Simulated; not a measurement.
**CH3BrOSi: inputs that go wrong**

3 inputs were typed for CH3BrOSi. Each is run as it stands; the log then has to tell whether the result can be used.

The runs use an electronic-structure code, Gaussian basis; the settings change from run to run.

### Step 1. The relaxed structure

An earlier PBE0-D4 in a triple-zeta def2 set relaxation fixed the geometry.

SMILES `Br[SiH]1CO1`, 7 atoms, charge 0, spin multiplicity 1.

Atoms are counted from 1 here; the program's logs count them from 0.

Bond lengths: Br1–Si2 2.193 Å, Si2–C3 1.796 Å, Si2–O4 1.645 Å, Si2–H5 1.472 Å, C3–O4 1.490 Å, C3–H6 1.088 Å, C3–H7 1.088 Å. Angles: Br1–Si2–C3 122.0°, Br1–Si2–O4 118.0°, Br1–Si2–H5 109.5°, C3–Si2–O4 51.1°, C3–Si2–H5 125.6°, O4–Si2–H5 118.0°, Si2–C3–O4 59.2°, Si2–C3–H6 123.0°, Si2–C3–H7 120.9°, O4–C3–H6 112.6°, O4–C3–H7 112.4°, H6–C3–H7 113.9°, Si2–O4–C3 69.7°.

Geometry (Å):

```mol
CH3BrOSi
  3D, bonds by distance, orders not assigned

  7  7  0  0  0  0  0  0  0  0999 V2000
   -2.6196    0.0938   -0.2915 Br  0  0
   -0.4547    0.2136   -0.6203 Si  0  0
    0.7274   -0.0908    0.6973 C   0  0
    0.4456   -1.1327   -0.3306 O   0  0
   -0.1873    0.9710   -1.8542 H   0  0
    1.7553    0.2630    0.6639 H   0  0
    0.3947   -0.3859    1.6898 H   0  0
  1  2  8  0
  2  3  8  0
  3  4  8  0
  2  5  8  0
  3  6  8  0
  3  7  8  0
  2  4  8  0
M  END
```

### Step 2. Input 1

in.yaml reads:

```yaml
crystal:
  periodic: [false, false, false]
  atoms:
    - {symbol: Br, position_ang: [-4.950310, 0.177175, -0.550829]}
    - {symbol: Si, position_ang: [-0.859262, 0.403661, -1.172275]}
    - {symbol: C, position_ang: [1.374505, -0.171497, 1.317616]}
    - {symbol: O, position_ang: [0.842081, -2.140426, -0.624829]}
    - {symbol: H, position_ang: [-0.353897, 1.834843, -3.503877]}
    - {symbol: H, position_ang: [3.316952, 0.496944, 1.254646]}
    - {symbol: H, position_ang: [0.745958, -0.729200, 3.193189]}
basis:
  gaussian: {orbitals: cc-pVDZ, point_charges: [{charge: 0.50, position_ang: [4.390, 0.529, 0.708]}]}
hamiltonian: {xc: {name: BHLYP}, dispersion: d4}
output: {forces: true}
```

Started as:

```sh
$ dft run in.yaml --threads 2 --pin off --events-out ev --progress --plain --max-ram 4352MiB
```

The program printed, shortened:

```text
Functional definition: BHLYP
  name "BHLYP"
  cite "Becke, J. Chem. Phys. 98, 1372 (1993) doi:10.1063/1.464304"
  cite "Becke, Phys. Rev. A 38, 3098 (1988) doi:10.1103/PhysRevA.38.3098"
  cite "Lee, Yang & Parr, Phys. Rev. B 37, 785 (1988) doi:10.1103/PhysRevB.37.785"
[...]
900 factors; integrals over basis functions are off by at most 1.1e-3 eV
[...]
mean field -81029.08942977 eV, -2977.7641130546 hartree, gradient 8.3e-6 eV, S^2 0.000000; 6 other end points of the search recorded, 0 dependent functions left out
[...]
reference -81029.08966438 eV, -2977.7641216762 hartree; 33, 33 occupied and 55, 55 virtual orbitals, 900 factors
Total energy: -81029.24698036 eV, -2977.7699029321 hartree
Atom 0 at    -4.950310     0.177175    -0.550829 Å, force     1.133822     0.101111    -0.155929 eV/Å
Atom 1 at    -0.859262     0.403661    -1.172275 Å, force    -0.210376     0.225156    -1.696694 eV/Å
Atom 2 at     1.374505    -0.171497     1.317616 Å, force     1.036525    -0.145592     2.351160 eV/Å
Atom 3 at     0.842081    -2.140426    -0.624829 Å, force    -0.363090     1.143711     0.265103 eV/Å
Atom 4 at    -0.353897     1.834843    -3.503877 Å, force    -0.421604    -1.171832     1.984774 eV/Å
Atom 5 at     3.316952     0.496944     1.254646 Å, force    -2.397165    -0.999283     0.299202 eV/Å
Atom 6 at     0.745958    -0.729200     3.193189 Å, force     1.428124     0.901803    -3.156627 eV/Å
Dipole moment:    -0.146286     0.098384     0.008964 e Å
```

Wall time 6 s (2 threads of AMD EPYC 7B13, shared host).

What is wrong: The run converged, but a converged run isn't a right one. The coordinates are in bohr but typed as ångström. The shortest distance is 2.06 Å (C3–H7), against 1.09 Å in the relaxed molecule. Its energy is no property of the relaxed molecule. To mend it, take the coordinates from the file in ångström, and remove the point charge.

### Step 3. Input 2

in.yaml reads:

```yaml
crystal:
  periodic: [false, false, false]
  atoms:
    - {symbol: Br, position_ang: [-2.560533, 0.073273, -0.439098]}
    - {symbol: Si, position_ang: [-0.642006, 0.163252, -0.684361]}
    - {symbol: C, position_ang: [0.846199, 0.109007, 0.565767]}
    - {symbol: O, position_ang: [0.401929, -1.126954, -0.361796]}
    - {symbol: H, position_ang: [-0.218463, 0.982879, -1.733869]}
    - {symbol: H, position_ang: [1.868158, 0.244819, 0.859037]}
    - {symbol: H, position_ang: [0.433922, -0.325856, 1.714773]}
basis:
  gaussian: {orbitals: aug-cc-pVDZ, final_grid: {core_spheres: 5, valence_spheres: 4, degree: 11}, point_charges: [{charge: 1.00, position_ang: [5.554, 0.205, 0.959]}]}
magnetization: {spin_polarized: true, initial_magnetization: 2}
hamiltonian: {xc: {name: B3LYP}, dispersion: d3bjatm}
relax: {f_tol: 0.0001, max_steps: 3}
```

Launched as before.

The program printed:

```text
Functional definition: B3LYP
  name "B3LYP"
  cite "Stephens, Devlin, Chabalowski & Frisch, J. Phys. Chem. 98, 11623 (1994) doi:10.1021/j100096a001"
  cite "Becke, Phys. Rev. A 38, 3098 (1988) doi:10.1103/PhysRevA.38.3098"
  cite "Lee, Yang & Parr, Phys. Rev. B 37, 785 (1988) doi:10.1103/PhysRevB.37.785"
  cite "Vosko, Wilk & Nusair, Can. J. Phys. 58, 1200 (1980) doi:10.1139/p80-159"
  parameter a0 = 0.2
  parameter ax = 0.72
  parameter ac = 0.81
  exchange = (1 - a0 - ax)*slater_x + ax*b88_x + a0*exact_x
  correlation = (1 - ac)*vwn_rpa_c + ac*lyp_c
1463 factors; integrals over basis functions are off by at most 3.1e-4 eV
mean field evaluation 1: about -81023.7846 eV, gradient 6.5e1 eV
mean field evaluation 2: about -80594.9061 eV, gradient 2.1e2 eV
mean field evaluation 4: about -81040.8925 eV, gradient 4.7e1 eV
mean field evaluation 8: about -81051.9699 eV, gradient 1.4e0 eV
mean field evaluation 16: about -81051.9821 eV, gradient 1.4e-2 eV
mean field evaluation 32: about -81050.0567 eV, gradient 1.0e1 eV
mean field -81051.98209563 eV, -2978.6054030078 hartree, gradient 2.2e-5 eV, S^2 2.005629; 6 other end points of the search recorded, 0 dependent functions left out
the calculation of the forces begins
reference -81051.98241261 eV, -2978.6054146566 hartree; 34, 32 occupied and 102, 104 virtual orbitals, 1463 factors
relax step   1: F+E_penalty+E_count = -81052.26792598 eV  Δ(F+E_penalty+E_count) = +0.000e0 eV  max|allowed force component| = 6.980e0 eV/Å  Δτ_max = 0.0000 Å  (137 SCF iters, accepted)
these checks for a lower state are left out or cut short: starts, cluster_reference, orbital_swaps, neighbouring_geometries, increment
1463 factors; integrals over basis functions are off by at most 4.1e-4 eV
mean field -81054.24618853 eV, -2978.6886068871 hartree, gradient 2.6e-5 eV, S^2 2.004880; 0 other end points of the search recorded, 0 dependent functions left out
the calculation of the forces begins
reference -81054.24647727 eV, -2978.6886174981 hartree; 34, 32 occupied and 102, 104 virtual orbitals, 1463 factors
relax step   2: F+E_penalty+E_count = -81054.51819284 eV  Δ(F+E_penalty+E_count) = -2.250e0 eV  max|allowed force component| = 3.225e0 eV/Å  Δτ_max = 0.1932 Å  (55 SCF iters, accepted)
these checks for a lower state are left out or cut short: starts, cluster_reference, orbital_swaps, neighbouring_geometries, increment
1463 factors; integrals over basis functions are off by at most 4.1e-4 eV
mean field evaluation 64: about -81055.2785 eV, gradient 1.1e0 eV
mean field -81055.36294808 eV, -2978.7296470436 hartree, gradient 1.6e-5 eV, S^2 2.005542; 0 other end points of the search recorded, 0 dependent functions left out
the calculation of the forces begins
reference -81055.36322824 eV, -2978.7296573394 hartree; 34, 32 occupied and 102, 104 virtual orbitals, 1463 factors
relax step   3: F+E_penalty+E_count = -81055.62805192 eV  Δ(F+E_penalty+E_count) = -1.110e0 eV  max|allowed force component| = 2.546e0 eV/Å  Δτ_max = 0.1948 Å  (54 SCF iters, accepted)
Error: geometry relaxation did not converge after 3 steps: max|allowed force component| = 2.55e0 eV/Å (threshold 1.0e-4). Raise `relax.max_steps` over both its present limit and 3, loosen `relax.f_tol`, or start from a geometry closer to equilibrium. Where this run's directory can be resumed (`checkpoint.write`), a resume goes on for up to `relax.max_steps` more
```

It took 28 s on 2 threads of AMD EPYC 7B13, shared host; peak memory 0.55 GiB.

What is wrong: The run did not converge. The relaxation is allowed too few steps for its threshold. The start was also shaken off the relaxed geometry, so there is far to go. It also asks for charge 0 and multiplicity 3, another species or state than the molecule above. Cure: raise relax.max_steps, and remove the point charge, and set charge and spin to those of the species named.

### Step 4. Input 3

in.yaml reads:

```yaml
crystal:
  periodic: [true, true, true]
  atoms:
    - {symbol: Br, position_ang: [-2.619590, 0.093757, -0.291486]}
    - {symbol: Si, position_ang: [-0.454702, 0.213608, -0.620341]}
    - {symbol: C, position_ang: [0.727357, -0.090752, 0.697252]}
    - {symbol: O, position_ang: [0.445610, -1.132664, -0.330645]}
    - {symbol: H, position_ang: [-0.187274, 0.970957, -1.854171]}
    - {symbol: H, position_ang: [1.755255, 0.262971, 0.663930]}
    - {symbol: H, position_ang: [0.394744, -0.385876, 1.689762]}
basis:
  gaussian: {orbitals: pcseg-2}
hamiltonian: {xc: {name: CAM-B3LYP}, dispersion: d3bj}
output: {forces: true}
```

Launched as before.

The program printed:

```text
Error: YAML parse error: error: line 2 column 3: crystal: missing field `lattice` (a structure is typed as `lattice` and `atoms`, a molecule's as `atoms` in Å alone, or read from a run's directory, `checkpoint`)
 --> <input>:2:3
  |
1 | crystal:
2 |   periodic: [true, true, true]
  |   ^ crystal: missing field `lattice` (a structure is typed as `lattice` and `atoms`, a molecule's as `atoms` in Å alone, or read from a run's directory, `checkpoint`)
3 |   atoms:
4 |     - {symbol: Br, position_ang: [-2.619590, 0.093757, -0.291486]}
  |
```

Run time: 0.05 s. Hardware: 2 threads of AMD EPYC 7B13, shared host.

Diagnosis: Refused before any calculation. The molecule is marked periodic without a cell. Cure: set periodic to false, or give a lattice.

### Step 5. Summary

```
input              level          ended                                                      cause    time
    1      BHLYP/cc-pVDZ      converged          the coordinates are in bohr but typed as ångström     6 s
    2  B3LYP/aug-cc-pVDZ  not converged  the relaxation is allowed too few steps for its threshold    28 s
    3  CAM-B3LYP/pcseg-2        refused             the molecule is marked periodic without a cell  0.05 s
```

**Reading.** 1 converged, 1 not converged, 1 refused. A refusal costs next to no computing time. The dangerous case is the input that converges on a wrong geometry, charge, spin, basis or grid: often only a look at the input shows it.
